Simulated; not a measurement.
# Ga4Ni3: tuning scf mixing beta

Aim: find the choice of scf mixing beta that runs Ga4Ni3 fastest, at PBE. This setting moves, with any that are tied to it; all else stays.

Everything below comes from runs of the program. Logs are shortened: lines on timing, memory, paths and dates and some standing lists are left out, and cuts for length are marked.

## 1. The slab as given

The cell holds a slab with vacuum, 7 atoms: a = 2.886 Å, b = 2.886 Å, c = 23.658 Å, α = 90.00°, β = 90.00°, γ = 90.00°.

## 2. With scf mixing beta 0.05

File input.yaml:

```yaml
crystal:
  lattice:
    - [2.886, 0.0, 0.0]
    - [0.0, 2.886, 0.0]
    - [0.0, 0.0, 23.658]
  atoms:
    - { symbol: Ga, position: [0.0, 0.0, 0.3170174994] }
    - { symbol: Ni, position: [0.5, 0.5, 0.3780116662], spin: 1.0 }
    - { symbol: Ga, position: [0.0, 0.0, 0.4390058331] }
    - { symbol: Ni, position: [0.5, 0.5, 0.5], spin: 1.0 }
    - { symbol: Ga, position: [0.0, 0.0, 0.5609941669] }
    - { symbol: Ni, position: [0.5, 0.5, 0.6219883338], spin: 1.0 }
    - { symbol: Ga, position: [0.0, 0.0, 0.6829825006] }
hamiltonian:
  xc: pbe
  pseudopotentials: { kind: paw }
magnetization:
  spin_polarized: true
kpoints:
  mp_grid: { grid: [7, 7, 1] }
scf:
  occupations: { method: gaussian, width: 0.1 }
  mixing: { beta: 0.05 }
output:
  forces: true
  eigenvalues: true
efield:
  axis: 3
  dipole_correction: true
  ramp_width: 0.04
```

Potentials or basis: built-in PAW.

Started as:

```console
$ dft run input.yaml --threads 16 --pin off --max-ram 65536MiB --backend cpu --events-out ev --progress --plain --runs-dir out
```

Wall time 7.1 s (16 threads of Arm Neoverse N1, host not shared); peak memory 1.2 GiB.

It converged, with:

```yaml
Free_energy: -32652.2713 eV
Largest_force: 0.376 eV/Å
Band_gap_on_the_k_mesh: none (metal or under the smearing width)
Net_moment: 0.00 μB per cell
Absolute_moment: 0.00 μB per cell
Work_function_of_the_upper_face: 4.33 eV
Work_function_of_the_lower_face: 4.33 eV
Dipole_across_the_slab: 0.000 e·Å
```

## 3. With scf mixing beta 0.1

Edit input.yaml of step 2 so:

```diff
@@ -22,3 +22,3 @@
   occupations: { method: gaussian, width: 0.1 }
-  mixing: { beta: 0.05 }
+  mixing: { beta: 0.1 }
 output:
```

Potentials or basis: built-in PAW.

Started as:

```console
$ dft run input.yaml --threads 16 --pin off --max-ram 65536MiB --backend cpu --events-out ev --progress --plain --runs-dir out
```

Wall time 7.6 s (16 threads of Arm Neoverse N1, host not shared); peak memory 1.3 GiB.

The run converged. Its results:

```yaml
Free_energy: -32652.2713 eV
Largest_force: 0.376 eV/Å
Band_gap_on_the_k_mesh: none (metal or under the smearing width)
Net_moment: 0.00 μB per cell
Absolute_moment: 0.00 μB per cell
Work_function_of_the_upper_face: 4.33 eV
Work_function_of_the_lower_face: 4.33 eV
Dipole_across_the_slab: 0.000 e·Å
```

## 4. With scf mixing beta 0.2

Edit input.yaml of step 3 so:

```diff
@@ -22,3 +22,3 @@
   occupations: { method: gaussian, width: 0.1 }
-  mixing: { beta: 0.1 }
+  mixing: { beta: 0.2 }
 output:
```

Started as:

```console
$ dft run input.yaml --threads 16 --pin off --max-ram 65536MiB --backend cpu --events-out ev --progress --plain --runs-dir out
```

It took 7 s on 16 threads of Arm Neoverse N1, host not shared; peak memory 1.2 GiB.

It converged, with:

* Free energy: -32652.2713 eV
* Largest force: 0.376 eV/Å
* Band gap on the k mesh: none (metal or under the smearing width)
* Net moment: 0.00 μB per cell
* Absolute moment: 0.00 μB per cell
* Work function of the upper face: 4.33 eV
* Work function of the lower face: 4.33 eV
* Dipole across the slab: 0.000 e·Å

## 5. With scf mixing beta 0.3

Edit input.yaml of step 4 so:

```diff
@@ -22,3 +22,3 @@
   occupations: { method: gaussian, width: 0.1 }
-  mixing: { beta: 0.2 }
+  mixing: { beta: 0.3 }
 output:
```

Started as:

```console
$ dft run input.yaml --threads 16 --pin off --max-ram 65536MiB --backend cpu --events-out ev --progress --plain --runs-dir out
```

Wall time 7 s (16 threads of Arm Neoverse N1, host not shared); peak memory 1.2 GiB.

It converged, with:

- Free energy: -32652.2713 eV
- Largest force: 0.376 eV/Å
- Band gap on the k mesh: none (metal or under the smearing width)
- Net moment: 0.00 μB per cell
- Absolute moment: 0.00 μB per cell
- Work function of the upper face: 4.33 eV
- Work function of the lower face: 4.33 eV
- Dipole across the slab: 0.000 e·Å

## 6. With scf mixing beta 0.5

Edit input.yaml of step 5 so:

```diff
@@ -22,3 +22,3 @@
   occupations: { method: gaussian, width: 0.1 }
-  mixing: { beta: 0.3 }
+  mixing: { beta: 0.5 }
 output:
```

Potentials or basis: built-in PAW.

Started as:

```console
$ dft run input.yaml --threads 16 --pin off --max-ram 65536MiB --backend cpu --events-out ev --progress --plain --runs-dir out
```

It took 7.5 s on 16 threads of Arm Neoverse N1, host not shared; peak memory 1.2 GiB.

Results (log left out):

| Property | Result |
| --- | --- |
| Free energy | -32652.2713 eV |
| Largest force | 0.376 eV/Å |
| Band gap on the k mesh | none (metal or under the smearing width) |
| Net moment | 0.00 μB per cell |
| Absolute moment | 0.00 μB per cell |
| Work function of the upper face | 4.33 eV |
| Work function of the lower face | 4.33 eV |
| Dipole across the slab | 0.000 e·Å |

## 7. With scf mixing beta 0.7

Edit input.yaml of step 6 so:

```diff
@@ -22,3 +22,3 @@
   occupations: { method: gaussian, width: 0.1 }
-  mixing: { beta: 0.5 }
+  mixing: { beta: 0.7 }
 output:
```

Started as:

```console
$ dft run input.yaml --threads 16 --pin off --max-ram 65536MiB --backend cpu --events-out ev --progress --plain --runs-dir out
```

It took 8.7 s on 16 threads of Arm Neoverse N1, host not shared; peak memory 1.2 GiB.

It converged, with:

```yaml
Free_energy: -32652.2713 eV
Largest_force: 0.376 eV/Å
Band_gap_on_the_k_mesh: none (metal or under the smearing width)
Net_moment: 0.00 μB per cell
Absolute_moment: 0.00 μB per cell
Work_function_of_the_upper_face: 4.33 eV
Work_function_of_the_lower_face: 4.33 eV
Dipole_across_the_slab: 0.000 e·Å
```

## 8. With scf mixing beta 0.9

Edit input.yaml of step 7 so:

```diff
@@ -22,3 +22,3 @@
   occupations: { method: gaussian, width: 0.1 }
-  mixing: { beta: 0.7 }
+  mixing: { beta: 0.9 }
 output:
```

Potentials or basis: built-in PAW.

Started as:

```console
$ dft run input.yaml --threads 16 --pin off --max-ram 65536MiB --backend cpu --events-out ev --progress --plain --runs-dir out
```

What it wrote:

```text
Warning: RAYON_NUM_THREADS=56 ignored (pool sized by the plan → 16); use --threads N
Engine: dft, aarch64-unknown-linux-gnu
Pseudopotentials: kind: paw
Pseudopotential: Ga, paw, valence charge 13, recommended cutoff 420 eV (normal), Ga.paw
Pseudopotential: Ni, paw, valence charge 18, recommended cutoff 420 eV (normal), Ni.paw
Functional definition: PBE
  parameter kappa = 0.804
  parameter beta = 0.06672455060314922
  exchange = pbe_x(kappa = kappa, mu = beta*pi^2/3)
  correlation = pbe_c(beta = beta)
Crystal: 7 atoms, lattice volume = 197.047 Å³
Basis set: ecut = 420 eV, 3827 PW (Γ), exchange–correlation on 40×40×320 points (8 copies of the dense FFT grid, shifted against one another)
Bands: 66, of which v1, the nominal top of the filled ones, is band 53 counted from 1 (52 counted from 0)
Symmetry: 8 space group operations
k-points: 10 of 49
Non-local potential: Ga, projectors of the file, l = 0: 2, l = 1: 2, l = 2: 3, l = 3: 1
Non-local potential: Ni, projectors of the file, l = 0: 3, l = 1: 2, l = 2: 3, l = 3: 1
PAW form: soft (Blöchl's): semilocal exchange-correlation on the pseudo side does not see the compensation charge
PAW one-centre angular grid: Ga, 590 points (default); XC on 64 Gauss nodes
PAW one-centre angular grid: Ni, 590 points (default); XC on 64 Gauss nodes
Initial density: superposition of atomic densities (neutral atoms: chi_scale 0, normalization atom)
Starting moments: Σ|m| = 3 μB on 3 of 7 sites
Initial wavefunctions: pseudopotential atomic-orbital guess
Functional: x = pbe(κ = 0.804, μ = 0.2195149727645171), c = pbe(β = 0.06672455060314922)
SCF iter   1: F=—  HF=-32644.455214 eV  |F-HF|=—  |Δ(HF+E_count)|=         —  Δρ=4.29e-2 (↑4.29e-2 ↓2.02e-2)  dr2=6.42e0  dr2_m=5.70e-1  M=2.020 μB ∫|m|=2.229 μB  β_m=1.00  ethr=3.10e-3  p=-0.000 e·Å  D=-6.95e-14 V/Å  ΔV_dip=0.00 eV  dr2_dipole=3.16e-6  V_vac-E_F(+/−)=5.79/5.79 eV  ⟨swp⟩=10.2  Hψ=6222  notcnv=0  defer=25
Mixer restart at iter 1: flushing history
efield: sawtooth ramp at fractional position 0.9800 (placed from the atoms, in the widest stretch of the axis that holds none; the zero of the levels goes with the place), width 0.0400; the density the first Hamiltonian is built on has a dipole p = -0.000 e·Å; the dipole correction subtracts the counter field D = -6.95e-14 V/Å, which shifts the + side's vacuum level by +0.00 eV against the − side's; the planar-averaged density in the ramp window peaks in size at 3.6e-6 e/Å³
preconditioner: auto → LDOS  [metal: Δε(μ)=0.006 eV  Ē_g=12.941 eV  σ=0.100 eV  W_gap=0.04  n_scr=54 (ndim 8)  ℏωp=24.0 eV  f_vac=0.501  D(μ)=9.21/eV (n_scr^D=80)  β=0.9 kept]
spin=Collinear: LDOS preconditioning applied to the charge; magnetization (m = ρ↑ − ρ↓) channel mixes plain (no charge-response kernel on spin).
SCF iter   2: F=—  HF=-32651.973337 eV  |F-HF|=—  |Δ(HF+E_count)|=    7.52e0  Δρ=4.29e-2 (↑1.80e-2 ↓4.29e-2)  dr2=1.00e1  dr2_m=9.39e-1  M=0.916 μB ∫|m|=1.086 μB  β_m=0.72  ethr=3.10e-3  p=0.000 e·Å  D=3.08e-5 V/Å  ΔV_dip=-0.00 eV  dr2_dipole=9.85e-7  V_vac-E_F(+/−)=3.92/3.92 eV  ⟨swp⟩=3.5  Hψ=2652  notcnv=0  defer=107
density mixer auto → msr1: a metal under ldos (density of states about μ 1.44 of a free-electron gas's, 54 screened modes)
[... 21 lines left out ...]
SCF converged after 20 iterations
Magnetization: 0.0000 μB (53.0000 up, 53.0000 down)
Absolute magnetization: 0.0000 μB (∫|ρ↑−ρ↓|, with the PAW one-centre terms)
Spin contamination: 0.0000 ħ² per cell (⟨S²⟩ above its minimum at these occupations)
Per-site moments (μB) at R_I (Å): [(1.1324677879451491e-6, 1.030981592130737), (2.195901948980701e-6, 1.030981592130737), (1.2644210763822903e-7, 1.0309815926941688), (-9.564165116888175e-7, 1.0309815926941688), (1.2674833930079564e-7, 1.0309815926941686), (2.219087900724548e-6, 1.0309815921307373), (1.142459572627021e-6, 1.0309815921307373)]
Free energy (F): -32652.271348 eV
Harris-Foulkes:  -32652.271348 eV  (|F-HF|=6.92e-9)
Internal energy: -32652.251844 eV  (E = F + TS)
E sigma→0 (E₀):  -32652.261596 eV
Entropy (-TS):   -0.019504 eV (-2.786 meV/atom)
Fermi energy:    4.731412 eV
Dipole field:    D = 0.000000 V/Å  (p = 0.000000 e·Å, saw-weighted, corrected)
Work function:   Φ+ = 4.3331 eV   Φ− = 4.3331 eV
Levels:          The Fermi level and band energies are counted from a zero that moves with the ramp; work functions are not
--- Per-component energies (eV) ---
  E_band       = -1995.205038
  E_kinetic    = 1322.656330
  E_local      = -181869.998919  (includes V_loc(G=0)·N_el)
  E_nonlocal   = 3620.652238
  E_hartree    = 89371.582445
  E_xc         = -532.347633
  E_vxc        = -562.259951  (∫ρ·V_xc dr)
  E_paw        = -12859.918373  (= ΣΔE_a)
  E_vpaw       = -3249.406709  (= ΣTr[D̂ρ^β])
  E_aug_tail   = 0.001082  (compensation charges beyond the density's cutoff)
  E_efield     = 0.000000  (sawtooth field / dipole correction)
  E_vefield    = 0.000000  (∫n·V_field dr)
  E_ewald      = 68295.120984
  E_smearing   = -0.019504  (= −TS)
  E_closure    = 0.000000  (closes the sum)
  Σ components = -32652.271348   (vs F -32652.271348, Δ=0.00e0)
--- Forces (eV/Å), atoms counted from 1 ---
  atom   1  Ga     0.00000000     0.00000000    -0.37591710
  atom   2  Ni     0.00000000     0.00000000     0.06009123
  atom   3  Ga     0.00000000     0.00000000    -0.16159106
  atom   4  Ni     0.00000000     0.00000000     0.00000003
  atom   5  Ga    -0.00000000     0.00000000     0.16159105
  atom   6  Ni    -0.00000000     0.00000000    -0.06009125
  atom   7  Ga    -0.00000000     0.00000000     0.37591706
  max |Σ_I F_I| component: 4.37e-8 eV/Å
--- Band table (eV; the first three rows and the last of 20) ---
  k-point 0 ↑: bands = ["-98.4760", "-98.4170", "-98.4170", "-58.9146", "-58.9146", "-58.8588", "-58.8360", "-58.8360", "-58.8359", "-58.8359", "-58.8327", "-58.8302", "-10.5427", "-10.5169", "-10.5023", "-10.3882", "-10.2895", "-10.2895", "-10.2858", "-10.2857", "-10.2408", "-10.2408", "-10.2110", "-10.2088", "-10.2006", "-10.2001", "-10.0537", "-10.0537", "-10.0529", "-10.0529", "-9.9664", "-9.9664", "-7.1698", "-6.1859", "-4.7023", "-3.2589", "-0.6568", "1.0718", "1.7729", "1.8451", "1.9744", "2.0108", "2.6299", "2.6299", "2.9491", "2.9491", "3.2361", "3.2361", "3.3022", "3.3873", "3.3873", "4.0299", "4.1950", "5.4637", "7.4733", "8.7167", "9.2940", "10.0964", "10.0965", "10.1095", "11.3217", "11.3218", "11.7085", "13.0301", "13.0359", "13.0359"]
  k-point 1 ↑: bands = ["-98.4757", "-98.4168", "-98.4168", "-58.9189", "-58.9143", "-58.8584", "-58.8402", "-58.8402", "-58.8356", "-58.8356", "-58.8323", "-58.8298", "-10.5154", "-10.4860", "-10.4706", "-10.3587", "-10.3315", "-10.2903", "-10.2713", "-10.2572", "-10.2545", "-10.2393", "-10.2311", "-10.2228", "-10.1789", "-10.1700", "-10.0802", "-10.0784", "-10.0520", "-10.0511", "-9.9854", "-9.9854", "-6.7881", "-5.8091", "-4.3373", "-2.9885", "-0.3232", "1.2807", "1.7933", "1.8457", "1.9785", "2.0827", "2.5186", "2.6977", "2.7604", "2.9682", "3.0354", "3.1784", "3.2079", "3.2699", "3.3041", "4.0651", "4.4065", "5.8705", "7.6470", "7.8948", "8.6656", "9.0705", "9.7126", "10.0288", "10.4916", "10.6804", "11.3123", "11.8248", "12.1156", "13.3546"]
  k-point 2 ↑: bands = ["-98.4751", "-98.4162", "-98.4162", "-58.9284", "-58.9135", "-58.8575", "-58.8497", "-58.8497", "-58.8349", "-58.8349", "-58.8315", "-58.8290", "-10.4893", "-10.4465", "-10.4207", "-10.3715", "-10.3334", "-10.2926", "-10.2789", "-10.2757", "-10.2757", "-10.2337", "-10.2267", "-10.2112", "-10.1382", "-10.1332", "-10.0786", "-10.0695", "-10.0483", "-10.0471", "-10.0278", "-10.0277", "-5.6519", "-4.7009", "-3.2787", "-2.2022", "0.5631", "1.0293", "1.4667", "1.8141", "1.9904", "2.0845", "2.3262", "2.5397", "2.6919", "2.8024", "2.8361", "3.0030", "3.0331", "3.1402", "3.2959", "4.1327", "4.8800", "4.9508", "5.4537", "5.9229", "7.6661", "8.0136", "9.2632", "10.1475", "10.9485", "10.9567", "11.6269", "12.2465", "12.8669", "13.2009"]
  k-point 9 ↓: bands = ["-98.4733", "-98.4144", "-98.4144", "-58.9341", "-58.9340", "-58.8554", "-58.8553", "-58.8553", "-58.8553", "-58.8549", "-58.8289", "-58.8266", "-10.5091", "-10.4777", "-10.4389", "-10.4338", "-10.3619", "-10.3612", "-10.3518", "-10.2133", "-10.2132", "-10.2026", "-10.1632", "-10.1625", "-10.1606", "-10.1601", "-10.0914", "-10.0874", "-10.0269", "-10.0015", "-9.8721", "-9.8721", "-1.6050", "-0.9730", "-0.1051", "0.4138", "0.7072", "0.8312", "1.0626", "1.6178", "1.6759", "2.0576", "2.2647", "2.5540", "2.9065", "3.5006", "3.5485", "3.5598", "3.6204", "3.9983", "4.4107", "4.5333", "4.9738", "5.9550", "6.0374", "6.2904", "6.4186", "7.0190", "7.7948", "8.1113", "8.2023", "8.6318", "9.4043", "9.8113", "10.3216", "10.6917"]
```

Run time: 8.1 s. Hardware: 16 threads of Arm Neoverse N1, host not shared; peak memory 1.3 GiB.

Results:

```
Free energy                     : -32652.2713 eV
Largest force                   : 0.376 eV/Å
Band gap on the k mesh          : none (metal or under the smearing width)
Net moment                      : 0.00 μB per cell
Absolute moment                 : 0.00 μB per cell
Work function of the upper face : 4.33 eV
Work function of the lower face : 4.33 eV
Dipole across the slab          : 0.000 e·Å
```

## 9. Summary

```csv
scf mixing beta,energy less the last converged row (meV/atom),SCF cycles,wall time (s),peak memory (GiB)
0.05,0.00,17,7.1,1.2
0.1,0.00,18,7.6,1.3
0.2,0.00,17,7,1.2
0.3,0.00,17,7,1.2
0.5,0.00,17,7.5,1.2
0.7,0.00,20,8.7,1.2
0.9,0.00,20,8.1,1.3
```

Fastest here: 0.3 (7 s), level within noise with 0.05, 0.1, 0.2, 0.5, 0.9; slowest of those that converged: 0.7 (8.7 s). These are single runs, one after another on one machine, so differences under about a fifth mean little.

Caveats: the starting moments weren't kept.
